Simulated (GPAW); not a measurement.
HfTeSe: band structure with PBEsol

The system is HfTeSe.

```
Hf Te Se
1.0
     3.88401    0.00000    0.00000
    -1.94201    3.36365    0.00000
     0.00000    0.00000    6.76958
Hf Te Se
1 1 1
Direct
  0.00000 0.00000 0.98177
  0.66667 0.33333 0.25072
  0.33333 0.66667 0.76752
```

The cell comes from a database or a generator and needn't be the stable form of this composition.

```yaml
Program: GPAW 26.7.0
Task: band structure
Functional: PBEsol
Potentials_or_basis: PAW data sets generated in the run's folder for this functional
Cutoff: 600 eV
Basis: pw
k_mesh: 6 × 6 × 3
Occupations: fermi-dirac, width 0.05 eV
Spin: no spin polarisation
Maxiter: 150
Band_path: GMKGALHA,LM,KH
Band_points: 80
```

| Quantity | Value |
| --- | --- |
| Pressure | -1.9 GPa |
| Largest force | 0.077 eV/Å |
| Band gap along the path | none (metal or under the smearing width) |

Forces in eV/Å, atoms in the order of the input:
```
Hf   0.000  0.000 -0.077
Te   0.000  0.000  0.067
Se   0.000  0.000  0.010
```

Stress tensor (GPa, compression positive):
```
-2.53  0.00  0.00
 0.00 -2.53  0.00
 0.00  0.00 -0.53
```

Levels at the corners of the path, in eV from the Fermi level:
| point | band 9 | band 10 | band 11 | band 12 | band 13 | band 14 | band 15 | band 16 |
| --- | --- | --- | --- | --- | --- | --- | --- | --- |
| Γ | -3.02 | -0.73 | 0.08 | 0.08 | 0.80 | 0.80 | 1.13 | 3.21 |
| M | -3.09 | -2.94 | -2.41 | -1.40 | 0.11 | 2.37 | 2.39 | 3.71 |
| K | -3.79 | -2.86 | -2.55 | -2.41 | 1.37 | 2.03 | 2.42 | 3.46 |
| Γ | -3.02 | -0.73 | 0.08 | 0.08 | 0.80 | 0.80 | 1.13 | 3.21 |
| A | -3.00 | -2.46 | -0.02 | -0.02 | 0.78 | 0.78 | 1.44 | 4.24 |
| L | -3.01 | -2.92 | -1.65 | -1.25 | -0.04 | 2.37 | 2.39 | 3.69 |
| H | -4.06 | -2.92 | -2.39 | -2.23 | 1.43 | 1.79 | 1.88 | 4.01 |
| A | -3.00 | -2.46 | -0.02 | -0.02 | 0.78 | 0.78 | 1.44 | 4.24 |
| L | -3.01 | -2.92 | -1.65 | -1.25 | -0.04 | 2.37 | 2.39 | 3.69 |
| M | -3.09 | -2.94 | -2.41 | -1.40 | 0.11 | 2.37 | 2.39 | 3.71 |
| K | -3.79 | -2.86 | -2.55 | -2.41 | 1.37 | 2.03 | 2.42 | 3.46 |
| H | -4.06 | -2.92 | -2.39 | -2.23 | 1.43 | 1.79 | 1.88 | 4.01 |

Wall time 100 s on 1 thread of Intel(R) Xeon(R) Platinum 8488C (Sapphire Rapids), with other jobs on the host, peak memory 0.44 GiB.

Caveat: spin-orbit coupling is left out, which moves the levels of the heavy elements; this functional lacks dispersion, which binds the layers, so the pressure and a relaxed spacing across them are unreliable.
